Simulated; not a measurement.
# SiC (Moissanite 6O SiC): field gradients as cell or settings change, part 3 of 4

Aim: follow the field gradients at the nuclei of SiC (Moissanite 6O SiC) through further changes. The cell is a refined structure from the COD. Its positions were relaxed in an earlier run. Planned: z stretched by -3 %, ions relaxed; z stretched by -2 %, ions relaxed; z stretched by -1 %, ions relaxed; z stretched by +1 %, ions relaxed.

DFT, PBE, plane-wave PAW, default files, scalar-relativistic, frozen cores.

### 4 Z stretched by -1 %, ions relaxed

Contents of input.yaml:

```yaml
crystal:
  lattice:
    - [1.5389, -2.6675, 0.0]
    - [1.5389, 2.6675, 0.0]
    - [0.0, 0.0, 14.970681]
  atoms:
    - { symbol: Si, position: [0.1666621198, 0.8333378802, 0.857721671] }
    - { symbol: Si, position: [0.8333378802, 0.1666621198, 0.357721671] }
    - { symbol: Si, position: [0.5001149755, 0.4998850245, 0.5245068537] }
    - { symbol: Si, position: [0.4998850245, 0.5001149755, 0.0245068537] }
    - { symbol: Si, position: [0.8334421547, 0.1665578453, 0.6912250793] }
    - { symbol: Si, position: [0.1665578453, 0.8334421547, 0.1912250793] }
    - { symbol: C, position: [0.5001801521, 0.4998198479, 0.6498133104] }
    - { symbol: C, position: [0.4998198479, 0.5001801521, 0.1498133104] }
    - { symbol: C, position: [0.1666200546, 0.8333799454, 0.9826819004] }
    - { symbol: C, position: [0.8333799454, 0.1666200546, 0.4826819004] }
    - { symbol: C, position: [0.8333970485, 0.1666029515, 0.8161911851] }
    - { symbol: C, position: [0.1666029515, 0.8333970485, 0.3161911851] }
kpoints:
  mp_grid: { grid: [16, 16, 3] }
scf:
  occupations: { method: fermi_dirac, width: 0.02 }
hamiltonian:
  xc: pbe
  pseudopotentials: { kind: paw, frozen_core: stored }
output:
  forces: true
  stress: true
  populations: true
  efg: {}
  write_density: true
  write_potential: true
  elf: true
  volumetric_format: npy
relax:
  f_tol: 0.02
  max_steps: 60
```

Started as:

```
dft run input.yaml --threads 4 --pin off --max-ram 8192MiB --backend cpu --events-out ev --progress --plain --runs-dir out
```

Standard output:

```text
Warning: output.stress: scf.convergence.dr2_threshold = 1e-7 eV (the SCF's general default) is looser than the 1.2e-9 eV advised for a printed stress (1e-10 eV for each atom of the cell: 12). What an SCF threshold leaves in a stress goes as its square root, and in the free energy as the threshold itself, and one threshold admits the most on a small cell: of the crystals measured, under no hybrid functional and no lock of the moments, on runs that ended without the residual-converged pass, on stresses that held no estimate of that error, the worst erred by over 100 MPa in a component at 1e-7 eV an atom and by under 5 at 1e-10. Every solve of this run answers to scf.convergence.dr2_threshold, and the tensor of one is reported: a single SCF on the reported geometry and on this run's grids (its basis.xc_grid and basis.ecutrho_ratio typed), with scf.convergence.dr2_threshold at 1.2e-9 eV or tighter, prints it and tightens no other solve. Else set scf.convergence.dr2_threshold to 1.2e-9 eV or tighter. The threshold is an SCF's pass mark: one that does not reach it within its budget of iterations ends unconverged, or closes short of it on a stop that the run arms, and scf.convergence.dr2_threshold's page says what that costs each kind of run
Warning: RAYON_NUM_THREADS=4 ignored (pool sized by the plan → 4); use --threads N
Engine: dft, x86_64-unknown-linux-gnu
Pseudopotentials: kind: paw
Pseudopotential: Si, paw, valence charge 4, recommended cutoff 420 eV (normal), Si.paw
Pseudopotential: C, paw, valence charge 4, recommended cutoff 420 eV (normal), C.paw
Functional definition: PBE
  parameter kappa = 0.804
  parameter beta = 0.06672455060314922
  exchange = pbe_x(kappa = kappa, mu = beta*pi^2/3)
  correlation = pbe_c(beta = beta)
Crystal: 12 atoms, lattice volume = 122.910 Å³
Basis set: ecut = 420 eV, 2415 PW (Γ), exchange–correlation on 48×48×216 points (8 copies of the dense FFT grid, shifted against one another)
Bands: 36, of which v1, the nominal top of the filled ones, is band 24 counted from 1 (23 counted from 0)
Symmetry: 4 space group operations
Space group: Cmc21 (ITA 36), of the structure as read, at distance tolerance 5.0e-5 Å
k-points: 146 of 768 (time reversal used)
Non-local potential: Si, projectors of the file, l = 0: 2, l = 1: 2, l = 2: 2
Non-local potential: C, projectors of the file, l = 0: 2, l = 1: 2, l = 2: 1
PAW form: soft (Blöchl's): semilocal exchange-correlation on the pseudo side does not see the compensation charge
PAW one-centre angular grid: Si, 110 points (default); XC on 64 Gauss nodes
PAW one-centre angular grid: C, 110 points (default); XC on 64 Gauss nodes
Initial density: superposition of atomic densities (neutral atoms: chi_scale 0, normalization atom), corrected by the library's trained network
Initial wavefunctions: pseudopotential atomic-orbital guess
Functional: x = pbe(κ = 0.804, μ = 0.2195149727645171), c = pbe(β = 0.06672455060314922)
SCF iter   1: F=—  HF=-5322.905358 eV  |F-HF|=—  |Δ(HF+E_count)|=         —  Δρ=2.57e-3  dr2=8.43e-3  ethr=1.77e-3  ⟨swp⟩=6.9  Hψ=27338  notcnv=0  defer=91
preconditioner: auto → none  [insulator: Δε(μ)=2.004 eV  Ē_g=12.016 eV  σ=0.020 eV  W_gap=1.00  n_scr=10 (ndim 8)  ℏωp=23.2 eV  f_vac=0.000  D(μ)=0.00/eV (n_scr^D=0)  ε∞_Penn≈4.7]
SCF iter   2: F=—  HF=-5322.905136 eV  |F-HF|=—  |Δ(HF+E_count)|=   2.22e-4  Δρ=7.39e-4  dr2=3.07e-4  ethr=1.76e-5  ⟨swp⟩=2.2  Hψ=10056  notcnv=0  defer=1053
SCF iter   3: F=—  HF=-5322.905443 eV  |F-HF|=—  |Δ(HF+E_count)|=   3.07e-4  Δρ=2.89e-4  dr2=4.13e-5  ethr=6.41e-7  ⟨swp⟩=2.5  Hψ=8012  notcnv=0  defer=1053
iter 4 did not close the SCF: its close was put off for the readings that it lacked (scf_convergence_deferred on its scf_iter line)
SCF iter   4: F=-5322.905519 eV  HF=-5322.905521 eV  |F-HF|=2.15e-6  |Δ(HF+E_count)|=   7.85e-5  Δρ=3.98e-5  dr2=4.30e-6  ethr=8.61e-8  ⟨swp⟩=2.0  Hψ=7656  notcnv=0  defer=1053
iter 5 did not close the SCF: its close was put off for the readings that it lacked (scf_convergence_deferred on its scf_iter line)
SCF iter   5: F=-5322.905522 eV  HF=-5322.905522 eV  |F-HF|=1.75e-7  |Δ(HF+E_count)|=   2.84e-7  Δρ=1.35e-5  dr2=1.67e-7  ethr=8.97e-9  ⟨swp⟩=2.0  Hψ=6717  notcnv=0  defer=1053
SCF iter   6: F=-5322.905522 eV  HF=-5322.905522 eV  |F-HF|=6.18e-9  |Δ(HF+E_count)|=   2.30e-7  Δρ=3.01e-6  dr2=7.62e-9  ethr=3.47e-10  ⟨swp⟩=6.2  Hψ=29781  notcnv=0
SCF 1 converged in 6 iterations: F = -5322.905522 eV  dr2 = 7.62e-9
relax step   1: F+E_penalty+E_count = -5322.90552185 eV  Δ(F+E_penalty+E_count) = +0.000e0 eV  max|allowed force component| = 1.132e-1 eV/Å  Δτ_max = 0.0000 Å  (6 SCF iters, dr2 threshold 1.00e-5 eV, accepted)
Initial density: handed on by an earlier stage of this run
Initial wavefunctions: those handed on with the density
iter 1 solved again at ethr=1.44e-7 eV; its pass at ethr=3.10e-3 eV (dr2=6.90e-5 eV) is discarded
SCF iter   1: F=—  HF=-5322.906512 eV  |F-HF|=—  |Δ(HF+E_count)|=         —  Δρ=2.62e-4  dr2=7.50e-5  ethr=1.44e-7  ⟨swp⟩=2.7  Hψ=16691  notcnv=0  defer=1054
preconditioner: auto → none  [insulator: Δε(μ)=2.018 eV  Ē_g=12.026 eV  σ=0.020 eV  W_gap=1.00  n_scr=10 (ndim 8)  ℏωp=23.2 eV  f_vac=0.000  D(μ)=0.00/eV (n_scr^D=0)  ε∞_Penn≈4.7]
SCF iter   2: F=—  HF=-5322.906583 eV  |F-HF|=—  |Δ(HF+E_count)|=   7.08e-5  Δρ=8.04e-5  dr2=5.24e-6  ethr=1.44e-7  ⟨swp⟩=2.3  Hψ=7119  notcnv=0  defer=1054
iter 3 did not close the SCF: its close was put off for the readings that it lacked (scf_convergence_deferred on its scf_iter line)
SCF iter   3: F=-5322.906582 eV  HF=-5322.906582 eV  |F-HF|=1.42e-8  |Δ(HF+E_count)|=   1.34e-6  Δρ=1.77e-5  dr2=1.99e-7  ethr=1.09e-8  ⟨swp⟩=2.5  Hψ=7239  notcnv=0  defer=1054
iter 4 did not close the SCF: its close was put off for the readings that it lacked (scf_convergence_deferred on its scf_iter line)
SCF iter   4: F=-5322.906582 eV  HF=-5322.906582 eV  |F-HF|=6.64e-8  |Δ(HF+E_count)|=   4.13e-8  Δρ=4.73e-6  dr2=8.07e-8  ethr=4.14e-10  ⟨swp⟩=2.0  Hψ=6824  notcnv=0  defer=1054
iter 5 did not close the SCF: its close was put off for the readings that it lacked (scf_convergence_deferred on its scf_iter line)
SCF iter   5: F=-5322.906582 eV  HF=-5322.906582 eV  |F-HF|=5.46e-12  |Δ(HF+E_count)|=   1.78e-8  Δρ=4.90e-7  dr2=2.09e-10  ethr=1.68e-10  ⟨swp⟩=2.1  Hψ=6633  notcnv=0  defer=1054
SCF iter   6: F=-5322.906582 eV  HF=-5322.906582 eV  |F-HF|=9.09e-13  |Δ(HF+E_count)|=  5.91e-11  Δρ=1.46e-7  dr2=1.65e-11  ethr=1.00e-12  ⟨swp⟩=4.8  Hψ=24596  notcnv=0
SCF 2 converged in 6 iterations: F = -5322.906582 eV  dr2 = 1.65e-11
relax step   2: F+E_penalty+E_count = -5322.90658170 eV  Δ(F+E_penalty+E_count) = -1.060e-3 eV  max|allowed force component| = 7.014e-2 eV/Å  Δτ_max = 0.0012 Å  (6 SCF iters, dr2 threshold 8.01e-7 eV, accepted)
SCF iter   1: F=—  HF=-5322.907281 eV  |F-HF|=—  |Δ(HF+E_count)|=         —  Δρ=4.46e-4  dr2=2.16e-4  ethr=4.54e-6  ⟨swp⟩=2.3  Hψ=11622  notcnv=0  defer=1058
preconditioner: auto → none  [insulator: Δε(μ)=1.997 eV  Ē_g=12.026 eV  σ=0.020 eV  W_gap=1.00  n_scr=10 (ndim 8)  ℏωp=23.2 eV  f_vac=0.000  D(μ)=0.00/eV (n_scr^D=0)  ε∞_Penn≈4.7]
SCF iter   2: F=—  HF=-5322.907196 eV  |F-HF|=—  |Δ(HF+E_count)|=   8.49e-5  Δρ=1.38e-4  dr2=1.55e-5  ethr=4.50e-7  ⟨swp⟩=2.3  Hψ=9759  notcnv=0  defer=1058
SCF iter   3: F=—  HF=-5322.907282 eV  |F-HF|=—  |Δ(HF+E_count)|=   8.62e-5  Δρ=3.02e-5  dr2=5.41e-7  ethr=3.24e-8  ⟨swp⟩=2.3  Hψ=7083  notcnv=0  defer=1058
SCF iter   4: F=—  HF=-5322.907282 eV  |F-HF|=—  |Δ(HF+E_count)|=   1.26e-7  Δρ=7.38e-6  dr2=2.61e-7  ethr=1.13e-9  ⟨swp⟩=2.0  Hψ=7239  notcnv=0  defer=1058
iter 5 did not close the SCF: its close was put off for the readings that it lacked (scf_convergence_deferred on its scf_iter line)
SCF iter   5: F=-5322.907282 eV  HF=-5322.907282 eV  |F-HF|=1.76e-10  |Δ(HF+E_count)|=   6.40e-8  Δρ=8.58e-7  dr2=6.35e-10  ethr=5.44e-10  ⟨swp⟩=2.1  Hψ=6647  notcnv=0  defer=1058
SCF iter   6: F=-5322.907282 eV  HF=-5322.907282 eV  |F-HF|=1.82e-11  |Δ(HF+E_count)|=  4.91e-11  Δρ=2.35e-7  dr2=5.26e-11  ethr=1.32e-12  ⟨swp⟩=5.0  Hψ=25644  notcnv=0
SCF 3 converged in 6 iterations: F = -5322.907282 eV  dr2 = 5.26e-11
relax step   3: F+E_penalty+E_count = -5322.90728188 eV  Δ(F+E_penalty+E_count) = -7.002e-4 eV  max|allowed force component| = 5.484e-3 eV/Å  Δτ_max = 0.0019 Å  (6 SCF iters, accepted)
NSCF: frozen V_eff on 146 k-points
the band table was solved once a step of the walk had ended and its energy, with any forces and stress, was formed, with the checks that follow a solve (28884 applications of the Hamiltonian). They found nothing against the state; the energy, forces and stress were not computed again (output.eigenvalues in the input reference)
SCF converged after 6 iterations
Free energy (F): -5322.907282 eV
Harris-Foulkes:  -5322.907282 eV  (|F-HF|=1.82e-11)
Internal energy: -5322.907282 eV  (E = F + TS)
E sigma→0 (E₀):  -5322.907282 eV
Fermi energy:    10.664886 eV
--- Per-component energies (eV) ---
  E_band       = 176.989871
  E_kinetic    = 817.643388
  E_local      = -624.475796  (includes V_loc(G=0)·N_el)
  E_nonlocal   = 311.805186
  E_hartree    = 192.639348
  E_xc         = -634.158239
  E_vxc        = -657.706406  (∫ρ·V_xc dr)
  E_paw        = -3672.803231  (= ΣΔE_a)
  E_vpaw       = -55.555197  (= ΣTr[D̂ρ^β])
  E_aug_tail   = 0.000083  (compensation charges beyond the density's cutoff)
  E_ewald      = -1713.558022
  E_smearing   = -0.000000  (= −TS)
  E_closure    = 0.000000  (closes the sum)
  Σ components = -5322.907282   (vs F -5322.907282, Δ=0.00e0)
--- Forces (eV/Å), atoms counted from 1 ---
  atom   1  Si     0.00000000     0.00012325    -0.00548341
  atom   2  Si     0.00000000    -0.00012325    -0.00548341
  atom   3  Si     0.00000000    -0.00005320     0.00463255
  atom   4  Si     0.00000000     0.00005320     0.00463255
  atom   5  Si     0.00000000     0.00005014     0.00019463
  atom   6  Si     0.00000000    -0.00005014     0.00019463
  atom   7  C      0.00000000    -0.00014155     0.00290061
  atom   8  C      0.00000000     0.00014155     0.00290061
  atom   9  C      0.00000000    -0.00001251    -0.00120177
  atom  10  C      0.00000000     0.00001251    -0.00120177
  atom  11  C      0.00000000    -0.00010271    -0.00103838
  atom  12  C      0.00000000     0.00010271    -0.00103838
  max |Σ_I F_I| component: 8.44e-6 eV/Å
--- Stress (GPa, compression-positive) ---
        4.162536       0.000000       0.000000
        0.000000       3.866222       0.000000
        0.000000       0.000000       8.526929
  P = ⅓ Tr σ = 5.5186 GPa (55.186 kbar)
--- PAW observables at the nuclei: V_zz in 10²¹ V/m², potentials from the cell's mean, atoms counted from 1 ---
  atom   1  Si V_zz =    +0.049250   η = 0.0675   by run symmetry: allowed
            electrostatic potential = -1362.363800 V   contact ρ = none
  atom   2  Si V_zz =    +0.049250   η = 0.0675   by run symmetry: allowed
            electrostatic potential = -1362.363800 V   contact ρ = none
  atom   3  Si V_zz =    -0.236192   η = 0.0168   by run symmetry: allowed
            electrostatic potential = -1362.307723 V   contact ρ = none
  atom   4  Si V_zz =    -0.236192   η = 0.0168   by run symmetry: allowed
            electrostatic potential = -1362.307723 V   contact ρ = none
  atom   5  Si V_zz =    +0.098213   η = 0.0355   by run symmetry: allowed
            electrostatic potential = -1362.370193 V   contact ρ = none
  atom   6  Si V_zz =    +0.098213   η = 0.0355   by run symmetry: allowed
            electrostatic potential = -1362.370193 V   contact ρ = none
  atom   7  C  V_zz =    +0.071748   η = 0.1879   by run symmetry: allowed
            electrostatic potential = -418.895587 V   contact ρ = none
  atom   8  C  V_zz =    +0.071748   η = 0.1879   by run symmetry: allowed
            electrostatic potential = -418.895587 V   contact ρ = none
  atom   9  C  V_zz =    -0.083310   η = 0.1572   by run symmetry: allowed
            electrostatic potential = -418.804796 V   contact ρ = none
  atom  10  C  V_zz =    -0.083310   η = 0.1572   by run symmetry: allowed
            electrostatic potential = -418.804796 V   contact ρ = none
  atom  11  C  V_zz =    -0.121715   η = 0.1062   by run symmetry: allowed
            electrostatic potential = -418.872191 V   contact ρ = none
  atom  12  C  V_zz =    -0.121715   η = 0.1062   by run symmetry: allowed
            electrostatic potential = -418.872191 V   contact ρ = none
--- Band table (eV; the first three rows and the last of 146) ---
  k-point 0: bands = ["-5.8839", "-5.3530", "-5.3119", "-3.7836", "-3.7533", "-2.2133", "1.0425", "3.4458", "3.4875", "7.3025", "7.3330", "8.4368", "8.4457", "8.6268", "8.6351", "8.7442", "8.7526", "9.2245", "9.2317", "9.3088", "9.3161", "9.6213", "9.6278", "9.6794", "14.7766", "14.9505", "15.3804", "15.8950", "16.0852", "16.3113", "16.5427", "16.5537", "16.7839", "16.7947", "17.0858", "17.0959"]
  k-point 1: bands = ["-5.8222", "-5.6379", "-4.9114", "-4.3846", "-3.1032", "-2.4955", "1.4233", "2.3238", "4.7271", "6.0340", "8.4642", "8.4730", "8.4775", "8.5423", "8.5509", "8.8687", "8.8768", "9.0602", "9.0678", "9.3440", "9.4515", "9.4584", "9.5759", "9.5824", "14.8082", "14.8899", "15.5005", "15.7383", "16.2360", "16.3713", "16.5867", "16.5977", "16.7012", "16.7121", "17.1362", "17.1463"]
  k-point 2: bands = ["-5.8159", "-5.2860", "-5.2446", "-3.7199", "-3.6895", "-2.1564", "1.1051", "3.4896", "3.5314", "7.2732", "7.3087", "8.0391", "8.2792", "8.2974", "8.3931", "8.5232", "8.6225", "8.9772", "9.0644", "9.1764", "9.2495", "9.3684", "9.6005", "9.6318", "15.0043", "15.1850", "15.5293", "16.0208", "16.2274", "16.3232", "16.3965", "16.5943", "16.7137", "16.8748", "16.9882", "17.1268"]
  k-point 145: bands = ["-2.3847", "-2.3107", "-1.9274", "-1.7153", "-1.1752", "-0.9729", "1.1446", "1.2681", "1.9930", "2.1161", "2.5578", "2.7477", "5.2899", "5.4170", "6.3061", "6.3393", "6.4031", "6.5450", "7.0831", "7.4457", "7.8021", "8.0456", "8.1930", "8.4574", "11.6855", "11.7782", "12.9701", "13.2528", "14.4088", "14.7219", "14.9494", "15.4401", "16.4733", "16.7129", "17.0901", "17.4080"]
--- Relaxed structure (3 steps of the walk, 3 accepted, 0 SCFs on fresh bases) ---
  F+E_penalty+E_count = -5322.90728188 eV   max|allowed force component| = 5.484e-3 eV/Å
  atoms:
    - { symbol: Si, position: [0.16666145511094071, 0.8333385448890593, 0.8575431736198769] }
    - { symbol: Si, position: [0.8333385448890593, 0.16666145511094071, 0.3575431736198769] }
    - { symbol: Si, position: [0.5001273800813583, 0.4998726199186418, 0.5243349928913893] }
    - { symbol: Si, position: [0.4998726199186418, 0.5001273800813583, 0.02433499289138934] }
    - { symbol: Si, position: [0.8334472198825686, 0.16655278011743135, 0.6910294035241401] }
    - { symbol: Si, position: [0.16655278011743135, 0.8334472198825686, 0.19102940352414025] }
    - { symbol: C, position: [0.500186141449507, 0.49981385855049293, 0.6499966153711975] }
    - { symbol: C, position: [0.49981385855049293, 0.500186141449507, 0.1499966153711976] }
    - { symbol: C, position: [0.16660918716862588, 0.8333908128313741, 0.9828621572717173] }
    - { symbol: C, position: [0.8333908128313741, 0.16660918716862588, 0.4828621572717174] }
    - { symbol: C, position: [0.8333972272121797, 0.16660277278782037, 0.8163736572216782] }
    - { symbol: C, position: [0.16660277278782037, 0.8333972272121797, 0.3163736572216784] }
--- Löwdin populations: 12 sites ---
  site symbol       q [e]
     0     Si      2.9374
     1     Si      2.9374
     2     Si      2.9362
     3     Si      2.9362
     4     Si      2.9229
     5     Si      2.9229
     6      C      4.9983
     7      C      4.9983
     8      C      4.9868
     9      C      4.9868
    10      C      4.9841
    11      C      4.9841
  spilling = 0.009763 (of n_electrons = 48.000000)
```

Wall time 40 s (4 threads of Intel Xeon Platinum 8488C (Sapphire Rapids), shared host); peak memory 0.88 GiB.

The steps of the relaxation:

| step | energy change (eV) | largest force component (eV/Å) |
| --- | --- | --- |
| 1 | 0.0000 | 0.113 |
| 2 | -0.0011 | 0.070 |
| 3 | -0.0018 | 0.005 |

Largest displacement: 0.003 Å (atom 5 and its like, Si); mean 0.003 Å.

At the end: gap on the mesh 2.00 eV, largest force 0.005 eV/Å, pressure 5.5 GPa.

Against step 2 (V_zz in 10²¹ V/m²):

| site | atoms | V_zz, step 2 | V_zz, step 4 | η, step 2 | η, step 4 |
| --- | --- | --- | --- | --- | --- |
| Si1 | 1, 2 | -0.21 | 0.049 | 0.02 | 0.07 |
| Si3 | 3, 4 | -0.58 | -0.24 | 0.01 | 0.02 |
| Si5 | 5, 6 | -0.14 | 0.098 | 0.02 | 0.04 |
| C7 | 7, 8 | -0.21 | 0.072 | 0.06 | 0.19 |
| C9 | 9, 10 | -0.38 | -0.083 | 0.03 | 0.16 |
| C11 | 11, 12 | -0.43 | -0.12 | 0.03 | 0.11 |

With rigid cores the core electrons don't respond to the crystal's field.

Density in a lattice plane of the grid's cell (edges 3.08 and 14.97 Å, at 0.167 of the third edge), which holds Si and C.

Ten even steps from '0' (0.05 e/Å³) to '9' (1.83 e/Å³):
```
012100
000000
521257
610169
200024
111110
122221
001000
110111
721279
410148
200022
122210
112111
001000
012100
024200
001000
011100
024200
```
Columns run along the first of these edges and rows up along the second, over one cell in 6 and 20 even steps from the bottom left corner. Atoms in the plane (fractional): Si at (0.83, 0.36), Si at (0.83, 0.69), C at (0.83, 0.48), C at (0.83, 0.82).

ELF in the same plane.

Ten even steps from '0' (0.02) to '9' (0.92):
```
057500
223222
883886
762672
820289
265623
687861
135310
542455
884882
851587
621268
487843
566652
023200
268620
279720
035300
145410
289820
```
Columns run along the first of these edges and rows up along the second, over one cell in 6 and 20 even steps from the bottom left corner. Atoms in the plane (fractional): Si at (0.83, 0.36), Si at (0.83, 0.69), C at (0.83, 0.48), C at (0.83, 0.82).

Both are smooth fields of the valence electrons: close to the nuclei they are not physical.

The highest ELF values outside the cores: 0.94 on the Si–C line, 0.9 Å from Si.

(Continued in part 4 of 4.)
